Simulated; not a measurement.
# SiO2: one candidate of a structure search, part 2 of 2

The task: take a trial cell of SiO2 to zero force and stress.

DFT PBE, scalar-relativistic, plane waves, PAW.

## Step 4: Full relaxation

The end of the coarse run is made exact in the group found at a tolerance of 0.06 Å and reduced to its primitive cell.

Contents of input.yaml:

```yaml
crystal:
  lattice:
    - [5.0039146846, 0.0, 0.0]
    - [-2.5019573423, 4.3335172353, 0.0]
    - [0.0, 0.0, 5.4996746399]
  atoms:
    - { symbol: Si, position: [0.0, 0.5252364882, 0.6666666667] }
    - { symbol: Si, position: [0.4747635118, 0.4747635118, 0.0] }
    - { symbol: Si, position: [0.5252364882, 0.0, 0.3333333333] }
    - { symbol: O, position: [0.5865805088, 0.741283921, 0.2079367309] }
    - { symbol: O, position: [0.4134194912, 0.1547034122, 0.1253966025] }
    - { symbol: O, position: [0.1547034122, 0.4134194912, 0.8746033975] }
    - { symbol: O, position: [0.258716079, 0.8452965878, 0.5412700642] }
    - { symbol: O, position: [0.741283921, 0.5865805088, 0.7920632691] }
    - { symbol: O, position: [0.8452965878, 0.258716079, 0.4587299358] }
basis:
  ecutwfc: 420
kpoints:
  mp_grid: { grid: [6, 6, 4] }
hamiltonian:
  xc: pbe
scf:
  occupations: { method: gaussian, width: 0.02 }
output:
  forces: true
  stress: true
  eigenvalues: true
relax:
  adjacent_minimum: "off"
  f_tol: 0.01
  max_steps: 80
  cell: { stress_tol: 0.05 }
```

The run is started by

```bash
$ dft run input.yaml --threads 1 --pin off --max-ram 2560MiB --backend cpu --events-out ev --progress --plain --runs-dir out
```

Output:

```text
Warning: RAYON_NUM_THREADS=1 ignored (pool sized by the plan → 1); use --threads N
Engine: dft, x86_64-unknown-linux-gnu
Pseudopotentials: kind: paw
Pseudopotential: Si, paw, valence charge 4, recommended cutoff 420 eV (normal), Si.paw
Pseudopotential: O, paw, valence charge 6, recommended cutoff 420 eV (normal), O.paw
Functional definition: PBE
  parameter kappa = 0.804
  parameter beta = 0.06672455060314922
  exchange = pbe_x(kappa = kappa, mu = beta*pi^2/3)
  correlation = pbe_c(beta = beta)
Crystal: 9 atoms, lattice volume = 119.258 Å³
Basis set: ecut = 420 eV, 2317 PW (Γ), exchange–correlation on 72×72×80 points (8 copies of the dense FFT grid, shifted against one another)
Bands: 33, of which v1, the nominal top of the filled ones, is band 24 counted from 1 (23 counted from 0)
Symmetry: 6 space group operations
Space group: P3121 (ITA 152), of the structure as read, at distance tolerance 4.9e-5 Å
k-points: 24 of 144 (time reversal used)
Non-local potential: Si, projectors of the file, l = 0: 2, l = 1: 2, l = 2: 2
Non-local potential: O, projectors of the file, l = 0: 2, l = 1: 2, l = 2: 1
PAW form: soft (Blöchl's): semilocal exchange-correlation on the pseudo side does not see the compensation charge
PAW one-centre angular grid: Si, 110 points (default); XC on 64 Gauss nodes
PAW one-centre angular grid: O, 110 points (default); XC on 64 Gauss nodes
Initial density: superposition of atomic densities (neutral atoms: chi_scale 0, normalization atom), corrected by the library's trained network
Initial wavefunctions: pseudopotential atomic-orbital guess
Functional: x = pbe(κ = 0.804, μ = 0.2195149727645171), c = pbe(β = 0.06672455060314922)
SCF iter   1: F=—  HF=-5322.217586 eV  |F-HF|=—  |Δ(HF+E_count)|=         —  Δρ=1.43e-3  dr2=1.38e-3  ethr=1.77e-3  ⟨swp⟩=7.0  Hψ=4219  notcnv=0  defer=2
preconditioner: auto → Resta (q_TF=auto, 2.344 Å⁻¹)  ε∞=3.0  [insulator: Δε(μ)=5.692 eV  Ē_g=16.660 eV  σ=0.020 eV  W_gap=1.00  n_scr=22 (ndim 8)  ℏωp=23.6 eV  f_vac=0.139  D(μ)=0.00/eV (n_scr^D=0)  ε∞_Penn≈3.0]
SCF iter   2: F=—  HF=-5322.220368 eV  |F-HF|=—  |Δ(HF+E_count)|=   2.78e-3  Δρ=5.56e-4  dr2=1.47e-4  ethr=2.88e-6  ⟨swp⟩=3.2  Hψ=2062  notcnv=0  defer=58
SCF iter   3: F=—  HF=-5322.220843 eV  |F-HF|=—  |Δ(HF+E_count)|=   4.75e-4  Δρ=1.93e-4  dr2=2.49e-5  ethr=3.07e-7  ⟨swp⟩=2.2  Hψ=1146  notcnv=0  defer=58
SCF iter   4: F=—  HF=-5322.220900 eV  |F-HF|=—  |Δ(HF+E_count)|=   5.68e-5  Δρ=3.33e-5  dr2=1.21e-6  ethr=5.20e-8  ⟨swp⟩=2.0  Hψ=1202  notcnv=0  defer=58
SCF iter   5: F=—  HF=-5322.220902 eV  |F-HF|=—  |Δ(HF+E_count)|=   2.48e-6  Δρ=1.11e-5  dr2=1.11e-7  ethr=2.53e-9  ⟨swp⟩=2.0  Hψ=1166  notcnv=0  defer=58
SCF iter   6: F=-5322.220902 eV  HF=-5322.220902 eV  |F-HF|=1.01e-8  |Δ(HF+E_count)|=   6.52e-8  Δρ=2.77e-6  dr2=7.73e-9  ethr=2.08e-10  ⟨swp⟩=10.5  Hψ=3585  notcnv=0
SCF 1 converged in 6 iterations: F = -5322.220902 eV  dr2 = 7.73e-9
relax step   1: F+E_penalty+E_count = -5322.22090247 eV  Δ(F+E_penalty+E_count) = +0.000e0 eV  max|allowed force component| = 2.269e-2 eV/Å  Δτ_max = 0.0000 Å  P = +0.121 GPa  Ω = 119.258 Å³  (6 SCF iters, dr2 threshold 1.00e-7 eV, accepted)
Crystal: 9 atoms, lattice volume = 119.361 Å³
Initial density: handed on by an earlier stage of this run
Initial wavefunctions: those handed on with the density
iter 1 solved again at ethr=7.76e-8 eV; its pass at ethr=3.10e-3 eV (dr2=3.72e-5 eV) is discarded
SCF iter   1: F=—  HF=-5322.220745 eV  |F-HF|=—  |Δ(HF+E_count)|=         —  Δρ=1.98e-4  dr2=3.41e-5  ethr=7.76e-8  ⟨swp⟩=2.4  Hψ=3435  notcnv=0
preconditioner: auto → Resta (q_TF=auto, 2.344 Å⁻¹)  ε∞=3.0  [insulator: Δε(μ)=5.694 eV  Ē_g=16.662 eV  σ=0.020 eV  W_gap=1.00  n_scr=22 (ndim 8)  ℏωp=23.5 eV  f_vac=0.138  D(μ)=0.00/eV (n_scr^D=0)  ε∞_Penn≈3.0]
SCF iter   2: F=—  HF=-5322.220718 eV  |F-HF|=—  |Δ(HF+E_count)|=   2.69e-5  Δρ=1.00e-4  dr2=6.57e-6  ethr=7.10e-8  ⟨swp⟩=2.8  Hψ=1435  notcnv=0
SCF iter   3: F=—  HF=-5322.220717 eV  |F-HF|=—  |Δ(HF+E_count)|=   9.56e-7  Δρ=3.13e-5  dr2=9.43e-7  ethr=1.37e-8  ⟨swp⟩=2.0  Hψ=1332  notcnv=0
SCF iter   4: F=-5322.220717 eV  HF=-5322.220717 eV  |F-HF|=2.96e-8  |Δ(HF+E_count)|=   4.37e-8  Δρ=6.19e-6  dr2=2.86e-8  ethr=9.77e-11  ⟨swp⟩=5.5  Hψ=3726  notcnv=0
SCF 2 converged in 4 iterations: F = -5322.220717 eV  dr2 = 2.86e-8
relax step   2: F+E_penalty+E_count = -5322.22071709 eV  Δ(F+E_penalty+E_count) = +1.854e-4 eV  max|allowed force component| = 2.066e-2 eV/Å  Δτ_max = 0.0011 Å  P = +0.046 GPa  Ω = 119.361 Å³  energy of the carried Pulay correction = -3.757e-4 eV  (4 SCF iters, dr2 threshold 4.69e-8 eV, accepted)
Crystal: 9 atoms, lattice volume = 119.708 Å³
Basis set: ecut = 420 eV, 2341 PW (Γ), exchange–correlation on 72×72×80 points (8 copies of the dense FFT grid, shifted against one another)
iter 1 solved again at ethr=1.29e-6 eV; its pass at ethr=3.10e-3 eV (dr2=6.19e-4 eV) is discarded
SCF iter   1: F=—  HF=-5322.220088 eV  |F-HF|=—  |Δ(HF+E_count)|=         —  Δρ=8.88e-4  dr2=6.40e-4  ethr=1.29e-6  ⟨swp⟩=2.5  Hψ=3667  notcnv=0
preconditioner: auto → Resta (q_TF=auto, 2.343 Å⁻¹)  ε∞=3.0  [insulator: Δε(μ)=5.686 eV  Ē_g=16.657 eV  σ=0.020 eV  W_gap=1.00  n_scr=22 (ndim 8)  ℏωp=23.5 eV  f_vac=0.141  D(μ)=0.00/eV (n_scr^D=0)  ε∞_Penn≈3.0]
SCF iter   2: F=—  HF=-5322.219938 eV  |F-HF|=—  |Δ(HF+E_count)|=   1.50e-4  Δρ=4.68e-4  dr2=1.55e-4  ethr=1.29e-6  ⟨swp⟩=2.0  Hψ=1224  notcnv=0
SCF iter   3: F=—  HF=-5322.219909 eV  |F-HF|=—  |Δ(HF+E_count)|=   2.86e-5  Δρ=1.16e-4  dr2=1.19e-5  ethr=3.22e-7  ⟨swp⟩=2.5  Hψ=1330  notcnv=0
SCF iter   4: F=—  HF=-5322.219894 eV  |F-HF|=—  |Δ(HF+E_count)|=   1.50e-5  Δρ=2.90e-5  dr2=5.38e-7  ethr=2.48e-8  ⟨swp⟩=2.0  Hψ=1224  notcnv=0
SCF iter   5: F=-5322.219895 eV  HF=-5322.219895 eV  |F-HF|=3.91e-8  |Δ(HF+E_count)|=   4.72e-7  Δρ=5.08e-6  dr2=2.06e-8  ethr=5.56e-11  ⟨swp⟩=4.7  Hψ=4050  notcnv=0
SCF 3 converged in 5 iterations: F = -5322.219895 eV  dr2 = 2.06e-8
relax step   3: F+E_penalty+E_count = -5322.21989473 eV  Δ(F+E_penalty+E_count) = +8.224e-4 eV  max|allowed force component| = 9.907e-3 eV/Å  Δτ_max = 0.0059 Å  P = -0.048 GPa  Ω = 119.708 Å³  energy of the carried Pulay correction = -1.645e-3 eV  (5 SCF iters, dr2 threshold 2.67e-8 eV, accepted)
[... 11 lines left out ...]
relax step   4: F+E_penalty+E_count = -5322.21886985 eV  Δ(F+E_penalty+E_count) = +1.025e-3 eV  max|allowed force component| = 5.277e-3 eV/Å  Δτ_max = 0.0139 Å  P = +0.046 GPa  Ω = 120.085 Å³  energy of the carried Pulay correction = -3.015e-3 eV  (6 SCF iters, dr2 threshold 6.45e-9 eV, accepted)
[... 9 lines left out ...]
relax step   5: F+E_penalty+E_count = -5322.21863000 eV  Δ(F+E_penalty+E_count) = +2.398e-4 eV  max|allowed force component| = 5.063e-3 eV/Å  Δτ_max = 0.0013 Å  P = -0.002 GPa  Ω = 120.165 Å³  energy of the carried Pulay correction = -3.308e-3 eV  (5 SCF iters, dr2 threshold 1.86e-8 eV, accepted)
[... 9 lines left out ...]
relax step   6: F+E_penalty+E_count = -5322.22253552 eV  Δ(F+E_penalty+E_count) = -3.906e-3 eV  max|allowed force component| = 5.059e-3 eV/Å  Δτ_max = 0.0000 Å  P = +0.054 GPa  Ω = 120.165 Å³  stress off target by 6.49e-2 GPa  SCF on the basis re-selected at this cell (its energy is not comparable with the rows above)  (5 SCF iters)
[... 10 lines left out ...]
relax step   7: F+E_penalty+E_count = -5322.22200168 eV  Δ(F+E_penalty+E_count) = +5.338e-4 eV  max|allowed force component| = 1.497e-3 eV/Å  Δτ_max = 0.0034 Å  P = -0.001 GPa  Ω = 120.323 Å³  energy of the carried Pulay correction = -5.723e-4 eV  (5 SCF iters, dr2 threshold 1.05e-8 eV, accepted)
iter 1 solved again at ethr=2.26e-7 eV; its pass at ethr=3.10e-3 eV (dr2=1.08e-4 eV) is discarded
SCF iter   1: F=—  HF=-5322.222439 eV  |F-HF|=—  |Δ(HF+E_count)|=         —  Δρ=2.73e-5  dr2=3.64e-8  ethr=2.26e-7  ⟨swp⟩=3.7  Hψ=6577  notcnv=0
eigensolver tolerance schedule: the retry pair's looser diagonalisation over-reported the residual by 2977.12 of it (diagonalisation noise at 0.28 of the residual, at the tolerance the schedule requests for it); recorded, not acted on — ethr = c·dr2/N_el stays at c = 1.0e-1
preconditioner: auto → Resta (q_TF=auto, 2.341 Å⁻¹)  ε∞=3.0  [insulator: Δε(μ)=5.681 eV  Ē_g=16.654 eV  σ=0.020 eV  W_gap=1.00  n_scr=22 (ndim 8)  ℏωp=23.5 eV  f_vac=0.148  D(μ)=0.00/eV (n_scr^D=0)  ε∞_Penn≈3.0]
SCF iter   2: F=—  HF=-5322.222464 eV  |F-HF|=—  |Δ(HF+E_count)|=   2.49e-5  Δρ=1.38e-5  dr2=1.06e-8  ethr=7.57e-11  ⟨swp⟩=3.1  Hψ=1696  notcnv=0
SCF iter   3: F=—  HF=-5322.222471 eV  |F-HF|=—  |Δ(HF+E_count)|=   7.59e-6  Δρ=1.11e-6  dr2=9.05e-10  ethr=2.21e-11  ⟨swp⟩=2.0  Hψ=1348  notcnv=0
SCF iter   4: F=—  HF=-5322.222471 eV  |F-HF|=—  |Δ(HF+E_count)|=   4.22e-9  Δρ=4.92e-7  dr2=1.90e-10  ethr=1.89e-12  ⟨swp⟩=2.1  Hψ=1313  notcnv=0
SCF iter   5: F=-5322.222471 eV  HF=-5322.222471 eV  |F-HF|=1.59e-9  |Δ(HF+E_count)|=   1.51e-9  Δρ=2.59e-7  dr2=2.88e-11  ethr=1.00e-12  ⟨swp⟩=4.6  Hψ=2807  notcnv=0
SCF 8 converged in 5 iterations: F = -5322.222471 eV  dr2 = 2.88e-11
relax step   8: F+E_penalty+E_count = -5322.22247146 eV  Δ(F+E_penalty+E_count) = -4.698e-4 eV  max|allowed force component| = 1.477e-3 eV/Å  Δτ_max = 0.0000 Å  P = +0.004 GPa  Ω = 120.323 Å³  stress off target by 3.90e-3 GPa  SCF on the basis re-selected at this cell (its energy is not comparable with the rows above)  (5 SCF iters)
basis re-selected at this cell: Δ(F+E_penalty+E_count) = -4.698e-4 eV, ΔP = +0.004 GPa vs the last step (what re-selecting the basis moved, of the pressure what is left beyond the Pulay correction that the steps carried, after the strain that the cell walked since its last selection, with what the two solves' SCF thresholds leave and, on support functions, any second-order correction that the steps lacked; it is no measure of the basis error at this ecutwfc). This SCF's stress stands 3.90e-3 GPa from its target on what of the cell is left free (relax.cell.stress_tol is 5.00e-2 GPa) and its largest allowed force component is 1.48e-3 eV/Å (relax.f_tol is 1.00e-2 eV/Å): within both
SCF converged after 5 iterations
Free energy (F): -5322.222471 eV
Harris-Foulkes:  -5322.222471 eV  (|F-HF|=1.59e-9)
Internal energy: -5322.222471 eV  (E = F + TS)
E sigma→0 (E₀):  -5322.222471 eV
Fermi energy:    4.828761 eV
--- Per-component energies (eV) ---
  E_band       = -229.064272
  E_kinetic    = 1204.097992
  E_local      = -3056.847227  (includes V_loc(G=0)·N_el)
  E_nonlocal   = 359.394304
  E_hartree    = 1101.727442
  E_xc         = -611.702650
  E_vxc        = -709.880900  (∫ρ·V_xc dr)
  E_paw        = -2493.284586  (= ΣΔE_a)
  E_vpaw       = -229.299084  (= ΣTr[D̂ρ^β])
  E_aug_tail   = 0.015608  (compensation charges beyond the density's cutoff)
  E_ewald      = -1825.623354
  E_smearing   = -0.000000  (= −TS)
  E_closure    = 0.000000  (closes the sum)
  Σ components = -5322.222471   (vs F -5322.222471, Δ=0.00e0)
--- Forces (eV/Å), atoms counted from 1 ---
  atom   1  Si    -0.00073347     0.00127041     0.00000000
  atom   2  Si    -0.00073347    -0.00127041    -0.00000000
  atom   3  Si     0.00146694    -0.00000000     0.00000000
  atom   4  O     -0.00112631     0.00100252     0.00030310
  atom   5  O     -0.00030505     0.00147667    -0.00030310
  atom   6  O      0.00143136     0.00047415     0.00030310
  atom   7  O     -0.00030505    -0.00147667     0.00030310
  atom   8  O      0.00143136    -0.00047415    -0.00030310
  atom   9  O     -0.00112631    -0.00100252    -0.00030310
  max |Σ_I F_I| component: 5.66e-17 eV/Å
--- Stress (GPa, compression-positive) ---
        0.003899      -0.000000       0.000000
       -0.000000       0.003899      -0.000000
        0.000000      -0.000000       0.003293
  P = ⅓ Tr σ = 0.0037 GPa (0.037 kbar)
--- Band table (eV; the first three rows and the last of 24) ---
  k-point 0: bands = ["-17.2366", "-15.7963", "-15.7963", "-15.1972", "-15.1631", "-15.1631", "-6.2571", "-6.2571", "-3.4144", "-3.3132", "-3.1639", "-3.1639", "-0.7846", "-0.7846", "-0.6719", "-0.4054", "0.4989", "0.4989", "0.4992", "1.0418", "1.0418", "1.4914", "1.6580", "1.6580", "7.6695", "11.0771", "11.0771", "11.3362", "11.3362", "12.4229", "13.2186", "13.9450", "14.6050"]
  k-point 1: bands = ["-17.1233", "-16.3262", "-15.3581", "-15.1935", "-15.1736", "-15.1547", "-7.0595", "-5.2059", "-3.5604", "-3.4711", "-3.4707", "-2.7678", "-0.8597", "-0.5832", "-0.5666", "-0.2355", "0.2269", "0.3933", "0.4811", "0.5245", "0.9956", "1.6148", "1.7235", "1.9180", "8.2472", "10.8092", "10.9652", "10.9965", "11.8959", "12.5817", "12.6669", "13.8651", "14.1201"]
  k-point 2: bands = ["-16.8013", "-16.8013", "-15.1845", "-15.1845", "-15.1831", "-15.1513", "-7.3632", "-4.2105", "-4.2105", "-3.5710", "-3.5710", "-2.5605", "-0.6343", "-0.6343", "-0.4839", "0.0320", "0.0320", "0.1593", "0.1593", "0.4410", "0.8578", "1.8617", "1.8617", "1.8651", "9.5657", "9.5657", "10.7818", "11.5696", "11.5696", "12.4260", "13.2015", "13.2015", "13.5645"]
  k-point 23: bands = ["-16.7127", "-16.0912", "-16.0912", "-15.2469", "-15.2034", "-15.2034", "-5.7080", "-5.7080", "-4.5688", "-3.0809", "-3.0809", "-2.9215", "-1.1633", "-0.7407", "-0.7407", "0.0784", "0.1192", "0.1192", "1.0749", "1.0749", "1.0885", "1.2250", "1.4222", "1.4222", "10.3822", "11.5567", "11.5567", "11.7998", "11.7998", "11.9077", "12.6173", "12.6173", "13.4277"]
--- Relaxed structure (6 steps of the walk, 6 accepted, 2 SCFs on fresh bases) ---
  F+E_penalty+E_count = -5322.22247146 eV   max|allowed force component| = 1.477e-3 eV/Å   (the final SCF, on the basis selected at the relaxed cell)
  cell:  # Å, volume = 120.3233 Å³
    - [5.021505931076584, -3.2631471438008365e-34, 9.984178718412934e-19]
    - [-2.510752965538292, 4.3487517015665516, -4.992089359206463e-19]
    - [1.0973355454371326e-18, 6.222962526652431e-34, 5.509992310609307]
  atoms:
    - { symbol: Si, position: [5.536546644260428e-17, 0.5233373563640361, 0.6666666666666666] }
    - { symbol: Si, position: [0.4766626436359639, 0.4766626436359639, -9.397686196032668e-20] }
    - { symbol: Si, position: [0.523337356364036, 1.806926936803677e-20, 0.3333333333333333] }
    - { symbol: O, position: [0.5854937931508823, 0.7444852324034084, 0.20522249641592735] }
    - { symbol: O, position: [0.41450620684911765, 0.15899143925252618, 0.12811083691740596] }
    - { symbol: O, position: [0.1589914392525262, 0.4145062068491178, 0.871889163082594] }
    - { symbol: O, position: [0.25551476759659164, 0.841008560747474, 0.5385558297492606] }
    - { symbol: O, position: [0.7444852324034084, 0.5854937931508823, 0.7947775035840728] }
    - { symbol: O, position: [0.8410085607474739, 0.2555147675965916, 0.46144417025073936] }
```

It took 2.7 min on 1 thread of AMD EPYC (Zen 3), shared host; peak memory 0.39 GiB.

Step by step:

```csv
step,energy from step 1 (eV/cell),largest force component (eV/Å),pressure (GPa),volume (Å³)
1,0.0000,0.0227,0.12,119.26
2,0.0002,0.0207,0.05,119.36
3,0.0010,0.0099,-0.05,119.71
4,0.0020,0.0053,0.05,120.08
5,0.0023,0.0051,0.00,120.17
6,-0.0016,0.0051,0.05,120.17
7,-0.0011,0.0015,0.00,120.32
8,-0.0016,0.0015,0.00,120.32
```

Step 1 is the start. Steps 6, 8 each repeat the geometry before them on a plane-wave basis chosen anew, so the energy can jump there without any move.

|  | before | after | change |
| --- | --- | --- | --- |
| a (Å) | 5.004 | 5.022 | +0.4 % |
| b (Å) | 5.004 | 5.022 | +0.4 % |
| c (Å) | 5.500 | 5.510 | +0.2 % |
| volume (Å³/atom) | 13.25 | 13.37 | +0.9 % |
| shortest distance (Å) | 1.626 | 1.626 | 0.0 % |
| space group (0.01 Å) | P3_121 | P3_121 | same |

Forces and stress were held to the start's 6 operations: a distortion of lower symmetry was not tested.

## Step 5: Outcome

The summary covers parts 1 to 2. Changes of volume or cell count from the first structure of part 1.

| quantity | value |
| --- | --- |
| symmetry at the end (tolerance 0.02 Å) | space group P3_121 (No. 152) |
| conventional cell | a = 5.022 Å, b = 5.022 Å, c = 5.510 Å, α = 90.00°, β = 90.00°, γ = 120.00° |
| volume | 13.37 Å³/atom |
| energy over the elements (uncorrected; H, N, O, F and Cl as molecules) | -2.78 eV/atom |
| gap on the mesh | 5.68 eV |

What this shows: The symmetry goes from space group C2 (No. 5) to space group P3_121 (No. 152), and the volume per atom grows by 6.3 % from the first guess. A negative formation energy is needed for stability but isn't enough; other structures and compounds were not set against it here. No finished test with a distortion of lower symmetry is shown, so the end may be a saddle point.
